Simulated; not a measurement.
# C₄H₃F₅: single points with varied inputs

How do the results and run time of C₄H₃F₅ respond when the settings are drawn wide?

Program: an electronic-structure code, Gaussian basis. Level of theory: the settings change from run to run. These are calculated values, not measurements.

## (1) The relaxed structure

The geometry comes from an earlier relaxation with PBE0-D4 in a triple-zeta def2 set; it is a stationary point, not always the lowest conformer.

12 atoms, charge 0, spin multiplicity 1.

Atoms are counted from 1 here; the program's logs count them from 0.

Bond lengths: F1–C2 1.360 Å, C2–C3 1.529 Å, C2–C8 1.529 Å, C2–H10 1.094 Å, C3–F4 1.354 Å, C3–C5 1.539 Å, C3–H11 1.094 Å, C5–F6 1.341 Å, C5–F7 1.341 Å, C5–C8 1.539 Å, C8–F9 1.354 Å, C8–H12 1.094 Å. Angles: F1–C2–C3 117.3°, F1–C2–C8 117.3°, F1–C2–H10 110.1°, C3–C2–C8 89.0°, C3–C2–H10 110.9°, C8–C2–H10 110.9°, C2–C3–F4 117.6°, C2–C3–C5 87.5°, C2–C3–H11 111.8°, F4–C3–C5 117.4°, F4–C3–H11 110.2°, C5–C3–H11 110.7°, C3–C5–F6 112.2°, C3–C5–F7 117.3°, C3–C5–C8 88.3°, F6–C5–F7 108.6°, F6–C5–C8 112.2°, F7–C5–C8 117.3° and more.

## (2) HF/6-31G*

Set apart from the defaults: density fitting with def2-universal-jkfit, a grid of angular degree 11.

File in.yaml:

```yaml
crystal:
  periodic: [false, false, false]
  atoms:
    - {symbol: F, position_ang: [-0.482444, -1.982131, -1.016065]}
    - {symbol: C, position_ang: [-0.298343, -0.652470, -0.796410]}
    - {symbol: C, position_ang: [-0.992671, -0.040959, 0.420904]}
    - {symbol: F, position_ang: [-2.157110, 0.616969, 0.212691]}
    - {symbol: C, position_ang: [0.272344, 0.809620, 0.630358]}
    - {symbol: F, position_ang: [0.187305, 2.001669, 0.022358]}
    - {symbol: F, position_ang: [0.681418, 1.001755, 1.893103]}
    - {symbol: C, position_ang: [1.046634, -0.218654, -0.212695]}
    - {symbol: F, position_ang: [1.978132, 0.256630, -1.072089]}
    - {symbol: H, position_ang: [-0.530701, -0.086002, -1.703129]}
    - {symbol: H, position_ang: [-1.109134, -0.767938, 1.229908]}
    - {symbol: H, position_ang: [1.481670, -0.993690, 0.424966]}
basis:
  gaussian: {orbitals: "6-31G*", fitting: {mean_field: def2-universal-jkfit}, final_grid: {core_spheres: 5, valence_spheres: 4, degree: 11}}
hamiltonian: {xc: {name: HF}}
```

Command:

```sh
dft run in.yaml --threads 2 --pin off --events-out ev --progress --plain --max-ram 32768MiB --backend cpu
```

Output:

```text
Functional definition: HF
  name "HF"
  cite "Fock, Z. Phys. 61, 126 (1930) doi:10.1007/BF01340294"
  parent pbe
  exchange = exact_x
  correlation = 0
739 factors; integrals over basis functions are off by at most 4.4e-2 eV
mean field evaluation 1: about -17692.2368 eV, gradient 4.8e1 eV
mean field evaluation 2: about -17695.7168 eV, gradient 2.9e1 eV
mean field evaluation 4: about -17697.1345 eV, gradient 7.8e-1 eV
mean field -17697.13713549 eV, -650.3577941789 hartree, gradient 9.3e-6 eV, S^2 0.000000; 0 other end points of the search recorded, 0 dependent functions left out
reference -17697.13713549 eV, -650.3577941789 hartree; 36, 36 occupied and 105, 105 virtual orbitals, 739 factors
Total energy: -17697.13713549 eV, -650.3577941789 hartree
```

It took 1.2 s on 2 threads of AMD EPYC 7R13, shared host; peak memory 0.26 GiB.

## (3) PBE0/x2c-TZVPPall

Options: charge -1, multiplicity 2, a point charge of 1.00 e beside it, high accuracy.

Edit in.yaml of step 2 so:

```diff
@@ -16,3 +16,7 @@
 basis:
-  gaussian: {orbitals: "6-31G*", fitting: {mean_field: def2-universal-jkfit}, final_grid: {core_spheres: 5, valence_spheres: 4, degree: 11}}
-hamiltonian: {xc: {name: HF}}
+  gaussian: {orbitals: x2c-TZVPPall, point_charges: [{charge: 1.00, position_ang: [6.289, 0.720, 0.963]}]}
+total_charge: -1
+magnetization: {spin_polarized: true, initial_magnetization: 1}
+hamiltonian: {xc: {name: PBE0}}
+accuracy: high
+output: {forces: true}
```

Command:

```sh
dft run in.yaml --threads 2 --pin off --events-out ev --progress --plain --max-ram 32768MiB --backend cuda --devices 0, --max-vram 18GiB
```

Output, shortened:

```text
Functional definition: PBE0
  name "PBE0"
  cite "Adamo & Barone, J. Chem. Phys. 110, 6158 (1999) doi:10.1063/1.478522"
  cite "Perdew, Burke & Ernzerhof, Phys. Rev. Lett. 77, 3865 (1996) doi:10.1103/PhysRevLett.77.3865"
  parent pbe
[...]
5679 factors; integrals over basis functions are off by at most 4.4e-8 eV
[...]
mean field -17784.17782555 eV, -653.5564805403 hartree, gradient 3.1e-8 eV, S^2 0.751607; 2 other end points of the search recorded, 0 dependent functions left out
[...]
reference -17784.17782839 eV, -653.5564806446 hartree; 37, 36 occupied and 284, 285 virtual orbitals, 5679 factors
Total energy: -17784.17782839 eV, -653.5564806446 hartree
Relativity: scalar
Atom 0 at    -0.482444    -1.982131    -1.016065 Å, force    -0.209099    -1.337003    -0.284928 eV/Å
Atom 1 at    -0.298343    -0.652470    -0.796410 Å, force     0.904483     2.227267     1.228634 eV/Å
Atom 2 at    -0.992671    -0.040959     0.420904 Å, force     3.011805    -0.193374    -0.449337 eV/Å
Atom 3 at    -2.157110     0.616969     0.212691 Å, force    -1.682276     0.663590    -0.073654 eV/Å
Atom 4 at     0.272344     0.809620     0.630358 Å, force    -0.541815    -4.377304    -1.805491 eV/Å
Atom 5 at     0.187305     2.001669     0.022358 Å, force     0.073638     2.531551    -0.161718 eV/Å
Atom 6 at     0.681418     1.001755     1.893103 Å, force     0.445443     0.740652     1.221800 eV/Å
Atom 7 at     1.046634    -0.218654    -0.212695 Å, force    -4.077148     0.581980     1.699698 eV/Å
Atom 8 at     1.978132     0.256630    -1.072089 Å, force     2.119269     0.505044    -1.410588 eV/Å
Atom 9 at    -0.530701    -0.086002    -1.703129 Å, force    -0.411970    -0.355524    -0.775896 eV/Å
Atom 10 at    -1.109134    -0.767938     1.229908 Å, force    -0.490286    -0.222754     0.433654 eV/Å
Atom 11 at     1.481670    -0.993690     0.424966 Å, force     1.300983    -0.683835     0.469400 eV/Å
Dipole moment:    -0.649655     0.183759    -0.014083 e Å
```

Wall time 18 s (1 × H100 (card shared with other runs) with 2 threads of AMD EPYC 7R13, shared host); peak host memory 1.5 GiB.

Largest force 4.766 eV/Å, ⟨S²⟩ 0.752.

## (4) B97M-V/cc-pVTZ

This run has charge -1, multiplicity 2, a grid of angular degree 47, the search for lower states set to off.

Edit in.yaml of step 3 so:

```diff
@@ -16,7 +16,7 @@
 basis:
-  gaussian: {orbitals: x2c-TZVPPall, point_charges: [{charge: 1.00, position_ang: [6.289, 0.720, 0.963]}]}
+  gaussian: {orbitals: cc-pVTZ, final_grid: {core_spheres: 20, valence_spheres: 16, degree: 47}}
 total_charge: -1
 magnetization: {spin_polarized: true, initial_magnetization: 1}
-hamiltonian: {xc: {name: PBE0}}
-accuracy: high
+hamiltonian: {xc: {name: B97M-V}}
+scf: {lower_state_search: off}
 output: {forces: true}
```

Same command.

Output, shortened:

```text
Functional definition: B97M-V
  name "B97M-V"
  cite "Mardirossian & Head-Gordon, J. Chem. Phys. 142, 074111 (2015) doi:10.1063/1.4907719"
  cite "Becke, J. Chem. Phys. 107, 8554 (1997) doi:10.1063/1.475007"
  cite "Vydrov & Van Voorhis, J. Chem. Phys. 133, 244103 (2010) doi:10.1063/1.3521275"
  # Of w^i u^j: cxij and so on, Table III.
[...]
  gx(w, u) = cx00 + cx01*u + cx02*u^2 + (cx10 + cx11*u)*w
  gss(w, u) = css00 + css02*u^2 + css10*w + (css32*w^3 + css42*w^4)*u^2
  gos(w, u) = cos00 + cos01*u + cos03*u^3 + cos10*w + cos32*w^3*u^2
[...]
      + integral(e_c_pw_mod_opposite_spin*gos(b97_w_opposite, b97_u_opposite)) + vv10(b, c)
[...]
1566 factors; their error is unknown
[...]
mean field -17779.88760342 eV, -653.3988177851 hartree, gradient 5.5e-6 eV, S^2 0.751472; 0 other end points of the search recorded, 0 dependent functions left out
[...]
Atom 4 at     0.272344     0.809620     0.630358 Å, force    -1.024966    -4.731131    -1.972015 eV/Å
Atom 5 at     0.187305     2.001669     0.022358 Å, force     0.155744     2.592152    -0.225742 eV/Å
Atom 6 at     0.681418     1.001755     1.893103 Å, force     0.435835     0.768385     1.187321 eV/Å
Atom 7 at     1.046634    -0.218654    -0.212695 Å, force    -4.027407     0.404688     1.723554 eV/Å
Atom 8 at     1.978132     0.256630    -1.072089 Å, force     1.743272     0.422133    -1.227700 eV/Å
Atom 9 at    -0.530701    -0.086002    -1.703129 Å, force    -0.382082    -0.384526    -1.121964 eV/Å
Atom 10 at    -1.109134    -0.767938     1.229908 Å, force    -0.828946    -0.347893     0.762602 eV/Å
Atom 11 at     1.481670    -0.993690     0.424966 Å, force     1.046915    -0.511380     0.179815 eV/Å
Dipole moment:     0.021636     0.213869     0.009660 e Å
Checks for a lower state left out: stability, starts, cluster_reference, orbital_swaps, neighbouring_geometries, increment
```

Wall time 9.5 s (1 × H100 (card shared with other runs) with 2 threads of AMD EPYC 7R13, shared host); peak host memory 0.88 GiB.

Largest force 5.227 eV/Å, ⟨S²⟩ 0.751.

## (5) wB97/x2c-TZVPPall

Set apart from the defaults: charge +1, multiplicity 2, atoms shaken by 0.15 Å, high accuracy.

File in.yaml:

```yaml
crystal:
  periodic: [false, false, false]
  atoms:
    - {symbol: F, position_ang: [-0.587433, -1.841506, -0.945063]}
    - {symbol: C, position_ang: [-0.478464, -0.634558, -0.860189]}
    - {symbol: C, position_ang: [-0.993440, 0.119253, 0.535386]}
    - {symbol: F, position_ang: [-2.213831, 0.520140, 0.634305]}
    - {symbol: C, position_ang: [0.452964, 0.875911, 0.578365]}
    - {symbol: F, position_ang: [0.227882, 2.096854, 0.017946]}
    - {symbol: F, position_ang: [0.717838, 0.797457, 2.030874]}
    - {symbol: C, position_ang: [0.965169, -0.281019, -0.319918]}
    - {symbol: F, position_ang: [1.902797, 0.192105, -1.043325]}
    - {symbol: H, position_ang: [-0.317823, 0.102627, -1.619403]}
    - {symbol: H, position_ang: [-1.295737, -0.745617, 1.214676]}
    - {symbol: H, position_ang: [1.274204, -1.029990, 0.583210]}
basis:
  gaussian: {orbitals: x2c-TZVPPall}
total_charge: 1
magnetization: {spin_polarized: true, initial_magnetization: 1}
hamiltonian: {xc: {name: wB97}}
accuracy: high
```

Same command.

Output, shortened:

```text
Functional definition: wB97
  name "wB97"
  cite "Chai & Head-Gordon, J. Chem. Phys. 128, 084106 (2008) doi:10.1063/1.2834918"
  cite "Becke, J. Chem. Phys. 107, 8554 (1997) doi:10.1063/1.475007"
[...]
  # The coefficients of nought are those of the uniform gas.
[...]
      + integral(e_c_pw_opposite_spin*poly(b97_u_opposite, 1, cos1, cos2, cos3, cos4))
5710 factors; integrals over basis functions are off by at most 4.1e-8 eV
803 factors; integrals over basis functions are off by at most 2.2e-9 eV
[...]
mean field -17783.83728759 eV, -653.5439660009 hartree, gradient 7.9e-8 eV, S^2 0.756434; 4 other end points of the search recorded, 0 dependent functions left out
reference -17783.83728674 eV, -653.5439659699 hartree; 36, 35 occupied and 285, 286 virtual orbitals, 5710 factors
Total energy: -17783.83728674 eV, -653.5439659699 hartree
Relativity: scalar
```

It took 28 s on 1 × H100 (card shared with other runs) with 2 threads of AMD EPYC 7R13, shared host; peak host memory 1.9 GiB.

⟨S²⟩ 0.756.

## (6) B2PLYP/def2-TZVP

File in.yaml:

```yaml
crystal:
  periodic: [false, false, false]
  atoms:
    - {symbol: F, position_ang: [-0.482444, -1.982131, -1.016065]}
    - {symbol: C, position_ang: [-0.298343, -0.652470, -0.796410]}
    - {symbol: C, position_ang: [-0.992671, -0.040959, 0.420904]}
    - {symbol: F, position_ang: [-2.157110, 0.616969, 0.212691]}
    - {symbol: C, position_ang: [0.272344, 0.809620, 0.630358]}
    - {symbol: F, position_ang: [0.187305, 2.001669, 0.022358]}
    - {symbol: F, position_ang: [0.681418, 1.001755, 1.893103]}
    - {symbol: C, position_ang: [1.046634, -0.218654, -0.212695]}
    - {symbol: F, position_ang: [1.978132, 0.256630, -1.072089]}
    - {symbol: H, position_ang: [-0.530701, -0.086002, -1.703129]}
    - {symbol: H, position_ang: [-1.109134, -0.767938, 1.229908]}
    - {symbol: H, position_ang: [1.481670, -0.993690, 0.424966]}
basis:
  gaussian: {orbitals: def2-TZVP}
hamiltonian: {xc: {name: B2PLYP}}
output: {forces: true}
```

Launched as before.

Output, shortened:

```text
Functional definition: B2PLYP
  name "B2PLYP"
  cite "Grimme, J. Chem. Phys. 124, 034108 (2006) doi:10.1063/1.2148954"
  cite "Becke, Phys. Rev. A 38, 3098 (1988) doi:10.1103/PhysRevA.38.3098"
  cite "Lee, Yang & Parr, Phys. Rev. B 37, 785 (1988) doi:10.1103/PhysRevB.37.785"
[...]
2012 factors; integrals over basis functions are off by at most 9.1e-4 eV
[...]
mean field -17760.38234420 eV, -652.6820127298 hartree, gradient 4.5e-6 eV, S^2 0.000000; 0 other end points of the search recorded, 0 dependent functions left out
9 core orbitals not correlated: weight in the atoms' cores, before any rotation towards them, 1.000 or more for the frozen orbitals, at most 0.000 for the correlated occupied ones
reference -17760.38247964 eV, -652.6820177073 hartree; 27, 27 occupied and 261, 261 virtual orbitals, 2012 factors
second order -60.29223162 eV of doubles, -0.00000000 eV of singles
[...]
Atom 2 at    -0.992671    -0.040959     0.420904 Å, force     0.142817    -0.246048     0.215823 eV/Å
Atom 3 at    -2.157110     0.616969     0.212691 Å, force    -0.301298     0.172237    -0.053628 eV/Å
Atom 4 at     0.272344     0.809620     0.630358 Å, force    -0.041577    -0.191083    -0.080182 eV/Å
Atom 5 at     0.187305     2.001669     0.022358 Å, force    -0.021231     0.298076    -0.151987 eV/Å
Atom 6 at     0.681418     1.001755     1.893103 Å, force     0.101135     0.045234     0.312869 eV/Å
Atom 7 at     1.046634    -0.218654    -0.212695 Å, force    -0.033210    -0.230711     0.270515 eV/Å
Atom 8 at     1.978132     0.256630    -1.072089 Å, force     0.241429     0.124949    -0.222250 eV/Å
Atom 9 at    -0.530701    -0.086002    -1.703129 Å, force     0.013570    -0.054387     0.058896 eV/Å
Atom 10 at    -1.109134    -0.767938     1.229908 Å, force    -0.005441     0.055434    -0.057719 eV/Å
Atom 11 at     1.481670    -0.993690     0.424966 Å, force    -0.019291     0.056623    -0.053402 eV/Å
Dipole moment:     0.010697    -0.289650     0.115681 e Å
```

Run time: 14 s. Hardware: 1 × H100 (card shared with other runs) with 2 threads of AMD EPYC 7R13, shared host; peak host memory 1.7 GiB.

Largest force 0.366 eV/Å, dipole 1.50 D.

[end of part 1 of 2]
